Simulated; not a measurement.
**YSb: energies, forces and stress near the listed structure**

A set of self-consistent runs on YSb under random distortions, further strains and shifts, distortions that keep the symmetry, to map its energy surface near the listed cell.

The COD entry's cell or inner coordinates are ideal or old and differ from later refinements, so a difference from it is no clean test against experiment.

Computed with an electronic-structure code (DFT PBE, scalar-relativistic, plane waves, PAW, unless a step's input says otherwise).

1 further run of the same task is left out (set aside as unsound or not needed).

**1. The structure to begin with**

It takes space group Fm-3m (No. 225, cubic). The conventional cell has a = 6.190 Å, b = 6.190 Å, c = 6.190 Å, α = 90.00°, β = 90.00°, γ = 90.00°. Y (site symmetry m-3m) has 6 Sb at 3.10 Å as nearest neighbours. Around Sb (site symmetry m-3m) lie 6 Y at 3.10 Å.

Coordinates:

```
CELL_PARAMETERS angstrom
0.00000 3.09500 3.09500
3.09500 0.00000 3.09500
3.09500 3.09500 0.00000
ATOMIC_POSITIONS crystal
Y 0.50000 0.50000 0.50000
Sb 0.00000 0.00000 0.00000
```

The structure comes from the Crystallography Open Database.

**2. A change within the space group**

The change: strain xx, yy, zz, yz, xz, xy = -3.3, -3.3, -3.3, +0.0, +0.0, +0.0 %.

Contents of input.yaml:

```yaml
crystal:
  lattice:
    - [0.0, 2.9915651, 2.9915651]
    - [2.9915651, 0.0, 2.9915651]
    - [2.9915651, 2.9915651, 0.0]
  atoms:
    - { symbol: "Y", position: [0.5, 0.5, 0.5] }
    - { symbol: Sb, position: [0.0, 0.0, 0.0] }
basis:
  ecutwfc: 420
kpoints:
  mp_grid: { grid: [12, 12, 12] }
hamiltonian:
  xc: pbe
scf:
  occupations: { method: gaussian, width: 0.1 }
output:
  forces: true
  stress: true
  eigenvalues: true
```

Command:

```bash
$ dft run input.yaml --threads 1 --pin off --max-ram 1331MiB --backend cpu --events-out ev --progress --plain --runs-dir out
```

Standard output, shortened:

```text
Warning: RAYON_NUM_THREADS=1 ignored (pool sized by the plan → 1); use --threads N
[...]
Pseudopotentials: kind: paw
Pseudopotential: Y, paw, valence charge 11, recommended cutoff 420 eV (normal), Y.paw
Pseudopotential: Sb, paw, valence charge 15, recommended cutoff 420 eV (normal), Sb.paw
Functional definition: PBE
[...]
Crystal: 2 atoms, lattice volume = 53.546 Å³
Basis set: ecut = 420 eV, 1037 PW (Γ), exchange–correlation on 60×60×60 points (8 copies of the dense FFT grid, shifted against one another)
Bands: 17, of which v1, the nominal top of the filled ones, is band 13 counted from 1 (12 counted from 0)
Symmetry: 48 space group operations
Space group: Fm-3m (ITA 225), of the structure as read, at distance tolerance 3.8e-5 Å
k-points: 72 of 1728
[...]
SCF iter   1: F=—  HF=-10335.379098 eV  |F-HF|=—  |Δ(HF+E_count)|=         —  Δρ=9.42e-4  dr2=6.25e-4  ethr=1.77e-3  ⟨swp⟩=6.0  Hψ=6113  notcnv=0
[...]
SCF iter   6: F=-10335.377951 eV  HF=-10335.377951 eV  |F-HF|=5.08e-9  |Δ(HF+E_count)|=   1.96e-8  Δρ=6.13e-6  dr2=1.55e-8  ethr=3.85e-10  ⟨swp⟩=5.6  Hψ=4375  notcnv=0
[...]
SCF converged after 6 iterations
Free energy (F): -10335.377951 eV
[...]
E sigma→0 (E₀):  -10335.377154 eV
Entropy (-TS):   -0.001594 eV (-0.797 meV/atom)
Fermi energy:    11.360713 eV
[...]
--- Forces (eV/Å), atoms counted from 1 ---
  atom   1  Y      0.00000000    -0.00000000     0.00000000
  atom   2  Sb    -0.00000000     0.00000000     0.00000000
[...]
--- Stress (GPa, compression-positive) ---
        8.144581      -0.000000      -0.000000
       -0.000000       8.144581       0.000000
        0.000000      -0.000000       8.144581
  P = ⅓ Tr σ = 8.1446 GPa (81.446 kbar)
--- Band table (eV; the first three rows and the last of 72) ---
  k-point 0: bands = ["-31.1111", "-16.6815", "-16.6815", "-16.6389", "-16.6389", "-16.6389", "-11.1153", "-11.1153", "-11.1153", "1.1442", "12.3081", "12.3081", "12.3081", "12.4707", "12.4707", "12.4707", "13.2102"]
[...]
```

Wall time 3.6 s (1 thread of an Arm CPU, shared host); peak memory 0.35 GiB.

**3. A change within the space group**

The change: strain xx, yy, zz, yz, xz, xy = +4.0, +4.0, +4.0, +0.0, +0.0, +0.0 %.

input.yaml: that of step 2 with these lines changed.

```diff
@@ -2,5 +2,5 @@
   lattice:
-    - [0.0, 2.9915651, 2.9915651]
-    - [2.9915651, 0.0, 2.9915651]
-    - [2.9915651, 2.9915651, 0.0]
+    - [0.0, 3.22031655, 3.22031655]
+    - [3.22031655, 0.0, 3.22031655]
+    - [3.22031655, 3.22031655, 0.0]
   atoms:
```

Command:

```bash
$ dft run input.yaml --threads 1 --pin off --max-ram 1331MiB --backend cpu --events-out ev --progress --plain --runs-dir out
```

Standard output, shortened:

```text
Warning: RAYON_NUM_THREADS=1 ignored (pool sized by the plan → 1); use --threads N
[...]
[... 4 set-up lines as earlier in the session ...]
[...]
Crystal: 2 atoms, lattice volume = 66.792 Å³
Basis set: ecut = 420 eV, 1291 PW (Γ), exchange–correlation on 64×64×64 points (8 copies of the dense FFT grid, shifted against one another)
Bands: 17, of which v1, the nominal top of the filled ones, is band 13 counted from 1 (12 counted from 0)
[... 1 set-up line as earlier in the session ...]
Space group: Fm-3m (ITA 225), of the structure as read, at distance tolerance 4.1e-5 Å
k-points: 72 of 1728
[...]
SCF iter   1: F=—  HF=-10335.390693 eV  |F-HF|=—  |Δ(HF+E_count)|=         —  Δρ=1.17e-3  dr2=4.24e-4  ethr=1.77e-3  ⟨swp⟩=5.9  Hψ=5966  notcnv=0
[...]
SCF iter   6: F=-10335.390188 eV  HF=-10335.390188 eV  |F-HF|=1.55e-9  |Δ(HF+E_count)|=   6.75e-9  Δρ=2.49e-6  dr2=3.07e-9  ethr=3.12e-10  ⟨swp⟩=2.1  Hψ=4573  notcnv=0
[...]
SCF converged after 6 iterations
Free energy (F): -10335.390188 eV
[...]
E sigma→0 (E₀):  -10335.389311 eV
Entropy (-TS):   -0.001754 eV (-0.877 meV/atom)
Fermi energy:    8.687461 eV
[...]
--- Forces (eV/Å), atoms counted from 1 ---
  atom   1  Y      0.00000000     0.00000000     0.00000000
  atom   2  Sb    -0.00000000    -0.00000000     0.00000000
[...]
--- Stress (GPa, compression-positive) ---
       -5.372232       0.000000      -0.000000
       -0.000000      -5.372232      -0.000000
       -0.000000      -0.000000      -5.372232
  P = ⅓ Tr σ = -5.3722 GPa (-53.722 kbar)
--- Band table (eV; the first three rows and the last of 72) ---
  k-point 0: bands = ["-34.7535", "-19.3398", "-19.3398", "-19.3167", "-19.3167", "-19.3167", "-14.6756", "-14.6756", "-14.6756", "-0.8281", "9.1309", "9.1309", "9.1309", "9.6786", "9.6786", "9.6786", "10.1113"]
[...]
```

It took 4.7 s on 1 thread of an Arm CPU, shared host; peak memory 0.37 GiB.

**4. A distortion that keeps the symmetry**

The change: strain xx, yy, zz, yz, xz, xy = -1.8, -1.8, -1.8, +0.0, +0.0, +0.0 %.

input.yaml: that of step 3 with these lines changed.

```diff
@@ -2,5 +2,5 @@
   lattice:
-    - [0.0, 3.22031655, 3.22031655]
-    - [3.22031655, 0.0, 3.22031655]
-    - [3.22031655, 3.22031655, 0.0]
+    - [0.0, 3.0387329, 3.0387329]
+    - [3.0387329, 0.0, 3.0387329]
+    - [3.0387329, 3.0387329, 0.0]
   atoms:
```

Command:

```bash
$ dft run input.yaml --threads 1 --pin off --max-ram 1331MiB --backend cpu --events-out ev --progress --plain --runs-dir out
```

Standard output, shortened:

```text
Warning: RAYON_NUM_THREADS=1 ignored (pool sized by the plan → 1); use --threads N
[...]
[... 4 set-up lines as earlier in the session ...]
[...]
Crystal: 2 atoms, lattice volume = 56.119 Å³
Basis set: ecut = 420 eV, 1067 PW (Γ), exchange–correlation on 60×60×60 points (8 copies of the dense FFT grid, shifted against one another)
Bands: 17, of which v1, the nominal top of the filled ones, is band 13 counted from 1 (12 counted from 0)
[... 2 set-up lines as earlier in the session ...]
k-points: 72 of 1728
[...]
SCF iter   1: F=—  HF=-10335.477187 eV  |F-HF|=—  |Δ(HF+E_count)|=         —  Δρ=1.04e-3  dr2=8.21e-4  ethr=1.77e-3  ⟨swp⟩=6.0  Hψ=6073  notcnv=0
[...]
SCF iter   6: F=-10335.476113 eV  HF=-10335.476113 eV  |F-HF|=8.05e-9  |Δ(HF+E_count)|=   5.52e-8  Δρ=4.97e-6  dr2=8.21e-9  ethr=3.85e-10  ⟨swp⟩=4.8  Hψ=4376  notcnv=0
[...]
SCF converged after 6 iterations
Free energy (F): -10335.476113 eV
[...]
E sigma→0 (E₀):  -10335.475426 eV
Entropy (-TS):   -0.001373 eV (-0.687 meV/atom)
Fermi energy:    10.745911 eV
[...]
--- Forces (eV/Å), atoms counted from 1 ---
  atom   1  Y      0.00000000    -0.00000000     0.00000000
  atom   2  Sb    -0.00000000    -0.00000000    -0.00000000
[...]
--- Stress (GPa, compression-positive) ---
        4.223020       0.000000      -0.000000
       -0.000000       4.223020      -0.000000
       -0.000000       0.000000       4.223020
  P = ⅓ Tr σ = 4.2230 GPa (42.230 kbar)
--- Band table (eV; the first three rows and the last of 72) ---
  k-point 0: bands = ["-31.9300", "-17.2822", "-17.2822", "-17.2445", "-17.2445", "-17.2445", "-11.9148", "-11.9148", "-11.9148", "0.6881", "11.5715", "11.5715", "11.5715", "11.8402", "11.8402", "11.8402", "12.5062"]
[...]
```

Wall time 3.7 s (1 thread of an Arm CPU, shared host); peak memory 0.35 GiB.

**5. A run with other settings**

input.yaml: that of step 4 with these lines changed.

```diff
@@ -11,3 +11,3 @@
 kpoints:
-  mp_grid: { grid: [12, 12, 12] }
+  mp_grid: { grid: [12, 11, 13] }
 hamiltonian:
@@ -16,5 +16,6 @@
   occupations: { method: gaussian, width: 0.1 }
+  max_iter: 100
 output:
   forces: true
+  eigenvalues: true
   stress: true
-  eigenvalues: true
```

Command:

```bash
$ dft run input.yaml --threads 1 --pin off --max-ram 1331MiB --backend cpu --events-out ev --progress --plain --runs-dir out
```

Standard output, shortened:

```text
Warning: crystal.symmetry: narrowed to the stabiliser of the k-point mesh — unitary ops 48 → 2; excluded 46 operations that carry a point of the 12×11×13 mesh (shift [0, 0, 0]) off the mesh (the run samples exactly the mesh kpoints.mp_grid names, as under crystal.symmetry.detect: false, [...]
Warning: RAYON_NUM_THREADS=1 ignored (pool sized by the plan → 1); use --threads N
[...]
[... 4 set-up lines as earlier in the session ...]
[...]
Crystal: 2 atoms, lattice volume = 56.119 Å³
Basis set: ecut = 420 eV, 1067 PW (Γ), exchange–correlation on 60×60×60 points (8 copies of the dense FFT grid, shifted against one another)
Bands: 17, of which v1, the nominal top of the filled ones, is band 13 counted from 1 (12 counted from 0)
Symmetry: 2 space group operations
k-points: 859 of 1716
[...]
SCF iter   1: F=—  HF=-10335.477328 eV  |F-HF|=—  |Δ(HF+E_count)|=         —  Δρ=1.03e-3  dr2=8.04e-4  ethr=1.77e-3  ⟨swp⟩=6.0  Hψ=72563  notcnv=0
[...]
SCF iter   6: F=-10335.476284 eV  HF=-10335.476284 eV  |F-HF|=2.74e-9  |Δ(HF+E_count)|=   5.66e-9  Δρ=6.16e-6  dr2=1.66e-8  ethr=3.85e-10  ⟨swp⟩=5.8  Hψ=55142  notcnv=0
[...]
SCF converged after 6 iterations
Free energy (F): -10335.476284 eV
[...]
E sigma→0 (E₀):  -10335.475774 eV
Entropy (-TS):   -0.001020 eV (-0.510 meV/atom)
Fermi energy:    10.761918 eV
[...]
--- Forces (eV/Å), atoms counted from 1 ---
  atom   1  Y      0.00000000     0.00000000     0.00000000
  atom   2  Sb     0.00000000     0.00000000     0.00000000
[...]
--- Stress (GPa, compression-positive) ---
        4.204034      -0.020636      -0.000196
       -0.020636       4.218295       0.003332
       -0.000196       0.003332       4.224472
  P = ⅓ Tr σ = 4.2156 GPa (42.156 kbar)
--- Band table (eV; the first three rows and the last of 859) ---
  k-point 0: bands = ["-31.9297", "-17.2825", "-17.2824", "-17.2450", "-17.2448", "-17.2445", "-11.9150", "-11.9143", "-11.9143", "0.6879", "11.5708", "11.5716", "11.5716", "11.8401", "11.8402", "11.8405", "12.5060"]
[...]
```

It took 40 s on 1 thread of an Arm CPU, shared host; peak memory 0.86 GiB.

**6. A look at that input**

This run ends as converged, with warnings (symmetry narrowed by mesh). Its log warns: «crystal.symmetry: narrowed to the stabiliser of the k-point mesh — unitary ops 48 → 2; excluded 46 operations that carry a point of the 12×11×13 mesh (shift [0, 0 ...»

In the input, kpoints.mp_grid.grid is [12, 11, 13]. What could go wrong: uneven k-mesh. Here it did no harm, as the sound run's energy shows (within 1 meV an atom).

To undo it: set kpoints.mp_grid.grid to [12, 12, 12].

| run | ending | energy change | pressure (GPa) | gap (eV) | force (eV/Å) | cycles | time |
| --- | --- | --- | --- | --- | --- | --- | --- |
| step 4 | converged | 0 | 4.2 | 0.00 | 0.00 | 6 | 3.7 s |
| altered | converged | -0.1 meV/atom | 4.2 | 0.00 | 0.00 | 6 | 40 s |

Changing the k-point mesh leaves the energy as it was (-0.1 meV/atom). Cost: 40 s against 3.7 s.

**7. A change within a subgroup**

Against the listed cell: strain xx, yy, zz, yz, xz, xy = -3.9, -0.9, -0.9, +0.0, +0.0, +0.0 %.

Contents of input.yaml:

```yaml
crystal:
  lattice:
    - [0.0, 3.06593795, 3.06593795]
    - [2.97308795, 0.0, 3.06593795]
    - [2.97308795, 3.06593795, 0.0]
  atoms:
    - { symbol: "Y", position: [0.5, 0.5, 0.5] }
    - { symbol: Sb, position: [0.0, 0.0, 0.0] }
basis:
  ecutwfc: 420
kpoints:
  mp_grid: { grid: [10, 10, 10] }
hamiltonian:
  xc: pbe
scf:
  occupations: { method: gaussian, width: 0.1 }
output:
  forces: true
  stress: true
  eigenvalues: true
```

Command:

```bash
$ dft run input.yaml --threads 1 --pin off --max-ram 1331MiB --backend cpu --events-out ev --progress --plain --runs-dir out
```

Standard output, shortened:

```text
Warning: RAYON_NUM_THREADS=1 ignored (pool sized by the plan → 1); use --threads N
[...]
[... 4 set-up lines as earlier in the session ...]
[...]
Crystal: 2 atoms, lattice volume = 55.894 Å³
Basis set: ecut = 420 eV, 1097 PW (Γ), exchange–correlation on 60×60×60 points (8 copies of the dense FFT grid, shifted against one another)
Bands: 17, of which v1, the nominal top of the filled ones, is band 13 counted from 1 (12 counted from 0)
Symmetry: 16 space group operations
Space group: I4/mmm (ITA 139), of the structure as read, at distance tolerance 3.8e-5 Å
k-points: 102 of 1000
[...]
SCF iter   1: F=—  HF=-10335.451165 eV  |F-HF|=—  |Δ(HF+E_count)|=         —  Δρ=1.02e-3  dr2=7.09e-4  ethr=1.77e-3  ⟨swp⟩=6.0  Hψ=8679  notcnv=0
[...]
SCF iter   6: F=-10335.450146 eV  HF=-10335.450146 eV  |F-HF|=9.17e-10  |Δ(HF+E_count)|=   3.71e-8  Δρ=5.72e-6  dr2=1.38e-8  ethr=3.85e-10  ⟨swp⟩=5.8  Hψ=6461  notcnv=0
[...]
SCF converged after 6 iterations
Free energy (F): -10335.450146 eV
[...]
E sigma→0 (E₀):  -10335.449081 eV
Entropy (-TS):   -0.002130 eV (-1.065 meV/atom)
Fermi energy:    10.853140 eV
[...]
--- Forces (eV/Å), atoms counted from 1 ---
  atom   1  Y      0.00000000     0.00000000    -0.00000000
  atom   2  Sb     0.00000000    -0.00000000    -0.00000000
[...]
--- Stress (GPa, compression-positive) ---
        8.310129       0.000000       0.000000
        0.000000       2.869212       0.000000
        0.000000       0.000000       2.869212
  P = ⅓ Tr σ = 4.6829 GPa (46.829 kbar)
--- Band table (eV; the first three rows and the last of 102) ---
  k-point 0: bands = ["-31.8560", "-17.2399", "-17.2351", "-17.1996", "-17.1989", "-17.1989", "-11.8450", "-11.8450", "-11.8414", "0.7222", "11.6047", "11.6047", "11.6899", "11.8247", "11.8247", "12.0384", "12.4905"]
[...]
```

Wall time 5 s (1 thread of an Arm CPU, shared host); peak memory 0.37 GiB.

(Continued in part 2 of 2.)
